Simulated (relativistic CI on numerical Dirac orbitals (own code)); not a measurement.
# Tl XXIV (Tl²³⁺): levels and lines, part 2 of 2

What are the lowest levels and the strongest lines of Tl²³⁺? One CI run answers it; runs with one setting changed show what the result hangs on.

Calculated with an in-house relativistic CI code, version 2; Dirac-Coulomb-Breit CI, KLI orbitals optimised for each configuration. The steps go on from the part before.

### Step 3. Without the Breit term

Input settings:

```ini
atom Tl  Z=81  charge=23  electrons=58
nucleus A=205  rms_radius_fm=5.4759
hamiltonian dirac-coulomb  breit=off  qed=on  c_scale=1
orbitals kli  potential=per-configuration
slater_scale 1
correlation none
mixing on
configurations
  [Kr] 4d10 4f12
  [Kr] 4d10 4f11 5s
  [Kr] 4d10 4f10 5s2
  [Kr] 4d10 4f11 5p
  [Kr] 4d10 4f10 5s 5p
  [Kr] 4d9 4f13
  [Kr] 4d10 4f10 5p2
  [Kr] 4d10 4f10 5s 5d
  [Kr] 4d10 4f11 5d
  [Kr] 4d8 4f14
  [Kr] 4d9 4f11 5s2
  [Ar] 3d10 4s2 4p5 4d10 4f13
  [Kr] 4d10 4f11 5f
  [Kr] 4d9 4f12 5s
  [Kr] 4d10 4f11 6s
  [Kr] 4d10 4f11 6p
  [Kr] 4d9 4f12 5p
  [Kr] 4d10 4f11 5g
  [Kr] 4d10 4f11 6d
  [Ar] 3d10 4s 4p6 4d10 4f13
  [Kr] 4d8 4f13 5s
  [Ar] 3d10 4s2 4p4 4d10 4f14
  [Kr] 4d10 4f11 7s
  [Kr] 4d10 4f11 6g
  [Ar] 3d10 4s2 4p5 4d10 4f12 5s
  [Ar] 3d10 4s2 4p5 4d9 4f14
  [Ar] 3d10 4s 4p6 4d10 4f11 5s2
  [Ar] 3d10 4p6 4d10 4f14
  [Ar] 3d10 4s 4p6 4d9 4f14
  [Ar] 3d10 4s 4p6 4d10 4f12 5s
  [Ar] 3d10 4s 4p6 4d9 4f13 5s
  [Ar] 3d10 4s2 4p4 4d10 4f13 5s
  [Ar] 3d10 4s 4p5 4d10 4f14
  [Ar] 3d10 4s 4p6 4d10 4f12 6s
  [Ar] 3d10 4s 4p6 4d10 4f12 7s
end
```

Results of the run:

```text
status: converged
levels [i, E_cm, J2, conf, term, w_term, w_jj]:
  - [0, 0, 12, "4s2 4p6 4d10 4f12", "3H", 0.9765, 0.9452]
  - [1, 9629.8314, 8, "4s2 4p6 4d10 4f12", "3F", 0.5941, 0.9975]
  - [2, 36911.024, 10, "4s2 4p6 4d10 4f12", "3H", 0.9995, 0.9995]
  - [3, 38519.856, 4, "4s2 4p6 4d10 4f12", "1D", 0.4528, 0.8323]
  - [4, 47013.804, 8, "4s2 4p6 4d10 4f12", "3H", 0.3629, 0.9702]
  - [5, 50051.804, 6, "4s2 4p6 4d10 4f12", "3F", 0.9992, 0.9992]
  - [6, 79574.121, 4, "4s2 4p6 4d10 4f12", "3P", 0.5213, 0.6482]
  - [7, 82343.794, 8, "4s2 4p6 4d10 4f12", "3H", 0.5865, 0.9693]
  - [8, 87268.726, 0, "4s2 4p6 4d10 4f12", "3P", 0.8134, 0.8381]
  - [9, 95234.181, 12, "4s2 4p6 4d10 4f12", "1I", 0.9765, 0.9452]
  - [10, 100676.34, 2, "4s2 4p6 4d10 4f12", "3P", 0.9987, 0.9987]
  - [11, 116859.23, 4, "4s2 4p6 4d10 4f12", "1D", 0.4732, 0.7832]
  - [12, 191677.05, 0, "4s2 4p6 4d10 4f12", "1S", 0.8123, 0.8378]
  - [13, 431627.02, 16, "4s2 4p6 4d10 4f11 5s", "5I*", 0.9181, 0.8524]
  - [14, 445039.26, 14, "4s2 4p6 4d10 4f11 5s", "5I*", 0.4673, 0.7869]
  - [15, 461440.77, 10, "4s2 4p6 4d10 4f11 5s", "5F*", 0.4361, 0.9402]
  - "... 384 more rows left out ..."
n_levels_all: 9968
total_energy [Ha]: -20039.439756
configurations [conf, odd, states, E_av_cm, breit_Ha, qed_Ha, corr_Ha]:
  - ["4s2 4p6 4d10 4f12", 0, 91, 57068.8, 23.54, 16.25, "-"]
  - ["4s2 4p6 4d10 4f11 5s", 1, 728, 552721, 23.56, 16.27, "-"]
  - ["4s2 4p6 4d10 4f10 5s2", 0, 1001, 1.12471e+06, 23.57, 16.29, "-"]
  - ["4s2 4p6 4d10 4f11 5p", 0, 2184, 1.12187e+06, 23.56, 16.25, "-"]
  - ["4s2 4p6 4d10 4f10 5s 5p", 1, 12012, 1.67077e+06, 23.58, 16.27, "-"]
  - ["4s2 4p6 4d9 4f13", 1, 140, 2.30866e+06, 23.51, 16.25, "-"]
  - ["4s2 4p6 4d10 4f10 5p2", 0, 15015, 2.26394e+06, 23.58, 16.26, "-"]
  - ["4s2 4p6 4d10 4f10 5s 5d", 0, 20020, 2.4353e+06, 23.56, 16.27, "-"]
  - ["4s2 4p6 4d10 4f11 5d", 1, 3640, 1.86465e+06, 23.54, 16.25, "-"]
  - ["4s2 4p6 4d8 4f14", 0, 45, 4.57782e+06, 23.49, 16.25, "-"]
  - ["4s2 4p6 4d9 4f11 5s2", 1, 3640, 3.35505e+06, 23.55, 16.29, "-"]
  - ["4s2 4p5 4d10 4f13", 0, 84, 4.39545e+06, 23.47, 16.24, "-"]
  - ["4s2 4p6 4d10 4f11 5f", 0, 5096, 2.63381e+06, 23.54, 16.25, "-"]
  - ["4s2 4p6 4d9 4f12 5s", 0, 1820, 2.79407e+06, 23.53, 16.27, "-"]
  - "... 21 more rows left out ..."
ionisation_energy [eV]: 712.381
```

Run time: 7.9 s. Hardware: 1 thread, shared host.

How the levels moved (cm⁻¹, from the main run's lowest level): (levels that can't be paired are left out)

```csv
level,main run,shift
4f12 [4f7/2^6] J=4,10321.6,-691.8
4f12 3H5,35656,+1255.2
4f12 [4f5/2^5 4f7/2^7] J=4,45883,+1130.5
4f12 3F3,49348,+703.6
4f12 3P2,78972,+602.1
4f12 [4f5/2^4 4f7/2^8] J=4,79623,+2721.2
4f12 3P0,88378,-1109.4
4f12 1I6,93440,+1794.1
4f12 3P1,100657,+19.2
4f12 [4f5/2^4 4f7/2^8] J=2,114937,+1922.4
4f12 1S0,190761,+916.3
```

### Step 4. One common potential

The settings differ from step 3 so:

```diff
@@ -2,4 +2,4 @@
 nucleus A=205  rms_radius_fm=5.4759
-hamiltonian dirac-coulomb  breit=off  qed=on  c_scale=1
-orbitals kli  potential=per-configuration
+hamiltonian dirac-coulomb  breit=on  qed=on  c_scale=1
+orbitals kli  potential=mean
 slater_scale 1
```

Results of the run:

```text
status: converged
levels [i, E_cm, J2, conf, term, w_term, w_jj]:
  - [0, 0, 12, "4s2 4p6 4d10 4f12", "3H", 0.9756, 0.9396]
  - [1, 10336.198, 8, "4s2 4p6 4d10 4f12", "3F", 0.5934, 0.9944]
  - [2, 35291.49, 10, "4s2 4p6 4d10 4f12", "3H", 0.9968, 0.9968]
  - [3, 39291.587, 4, "4s2 4p6 4d10 4f12", "3F", 0.4577, 0.8121]
  - [4, 45499.769, 8, "4s2 4p6 4d10 4f12", "3H", 0.3703, 0.9644]
  - [5, 48974.921, 6, "4s2 4p6 4d10 4f12", "3F", 0.9964, 0.9964]
  - [6, 78565.435, 4, "4s2 4p6 4d10 4f12", "3P", 0.513, 0.6173]
  - [7, 78877.55, 8, "4s2 4p6 4d10 4f12", "3H", 0.5757, 0.9634]
  - [8, 88198.2, 0, "4s2 4p6 4d10 4f12", "3P", 0.8234, 0.8232]
  - [9, 93051.548, 12, "4s2 4p6 4d10 4f12", "1I", 0.9753, 0.9394]
  - [10, 100235.86, 2, "4s2 4p6 4d10 4f12", "3P", 0.9956, 0.9956]
  - [11, 114229.14, 4, "4s2 4p6 4d10 4f12", "1D", 0.4681, 0.7642]
  - "... 388 more rows left out ..."
n_levels_all: 9968
total_energy [Ha]: -20015.865695
configurations [conf, odd, states, E_av_cm, breit_Ha, qed_Ha, corr_Ha]:
  - ["4s2 4p6 4d10 4f12", 0, 91, 64965.3, 23.55, 16.25, "-"]
  - ["4s2 4p6 4d10 4f11 5s", 1, 728, 548700, 23.56, 16.27, "-"]
  - ["4s2 4p6 4d10 4f10 5s2", 0, 1001, 1.13781e+06, 23.56, 16.29, "-"]
  - ["4s2 4p6 4d10 4f11 5p", 0, 2184, 1.11859e+06, 23.56, 16.25, "-"]
  - ["4s2 4p6 4d10 4f10 5s 5p", 1, 12012, 1.68603e+06, 23.56, 16.27, "-"]
  - ["4s2 4p6 4d9 4f13", 1, 140, 2.31191e+06, 23.52, 16.25, "-"]
  - ["4s2 4p6 4d10 4f10 5p2", 0, 15015, 2.28142e+06, 23.56, 16.26, "-"]
  - ["4s2 4p6 4d10 4f10 5s 5d", 0, 20020, 2.44879e+06, 23.54, 16.27, "-"]
  - ["4s2 4p6 4d10 4f11 5d", 1, 3640, 1.85845e+06, 23.54, 16.25, "-"]
  - ["4s2 4p6 4d8 4f14", 0, 45, 4.57709e+06, 23.49, 16.25, "-"]
  - ["4s2 4p6 4d9 4f11 5s2", 1, 3640, 3.35978e+06, 23.52, 16.29, "-"]
  - ["4s2 4p5 4d10 4f13", 0, 84, 4.38664e+06, 23.48, 16.24, "-"]
  - ["4s2 4p6 4d10 4f11 5f", 0, 5096, 2.62588e+06, 23.53, 16.25, "-"]
  - ["4s2 4p6 4d9 4f12 5s", 0, 1820, 2.78316e+06, 23.52, 16.27, "-"]
  - "... 21 more rows left out ..."
```

Run time: 8.6 s. Hardware: 1 thread, shared host.

Shifts of the excitation energies against the main run, counted from its lowest level (cm⁻¹):

```csv
level,main run,shift
4f12 [4f7/2^6] J=4,10321.6,+14.6
4f12 3H5,35656,-364.3
4f12 [4f7/2^6] J=2,39377,-85.0
4f12 [4f5/2^5 4f7/2^7] J=4,45883,-383.5
4f12 3F3,49348,-373.3
4f12 3P2,78972,-406.6
4f12 [4f5/2^4 4f7/2^8] J=4,79623,-745.1
4f12 3P0,88378,-179.9
4f12 1I6,93440,-388.5
4f12 3P1,100657,-421.2
4f12 [4f5/2^4 4f7/2^8] J=2,114937,-707.7
4f12 1S0,190761,-760.3
```

### Step 5. What each setting moved

This closing draws on all 2 parts.

| run | time | mean size of shift, levels followed (cm⁻¹) | lowest level | ionisation energy (eV) |
| --- | --- | --- | --- | --- |
| main run | 9.9 s | 0 | 4f12 3H6 | 712.37 |
| without the Breit term | 7.9 s | 1170 | 4f12 3H6 | 712.38 |
| one common potential | 8.6 s | 403 | 4f12 3H6 | - |

The tabulated theoretical ionisation energy (NIST) is 700 eV.

### Step 6. Summary of results

```
                                                                         quantity                                                  value
                                                                     lowest level                                               4f12 3H6
                                                                 first excitation                       4f12 [4f7/2^6] J=4, 10321.6 cm⁻¹
                                                 lowest level of the other parity                              4f11 5s 5I°8, 435869 cm⁻¹
                                                              levels in the model                                                   9968
fastest E1 line (by rate) to the lowest level among the lowest 400 of 9968 levels  17.40 nm, from 4f11 5s [4f5/2^4 4f7/2^7 5s] J=6° (ii)
                                                                ionisation energy                                              712.37 eV
                                  ionisation energy, tabulated theoretical (NIST)                                                 700 eV
```

4f12 3H6 comes out lowest; its LS label holds 98 % and its jj label 94 %; over the low levels the means are 73 and 89 %, so jj coupling describes them better. The ionisation energy agrees with the tabulated theoretical value within its uncertainty of 30 eV. Of the changes tried, the run «without the Breit term» moves the low levels most, by 1170 cm⁻¹ on average. Lifetimes count radiative decay inside the model alone.
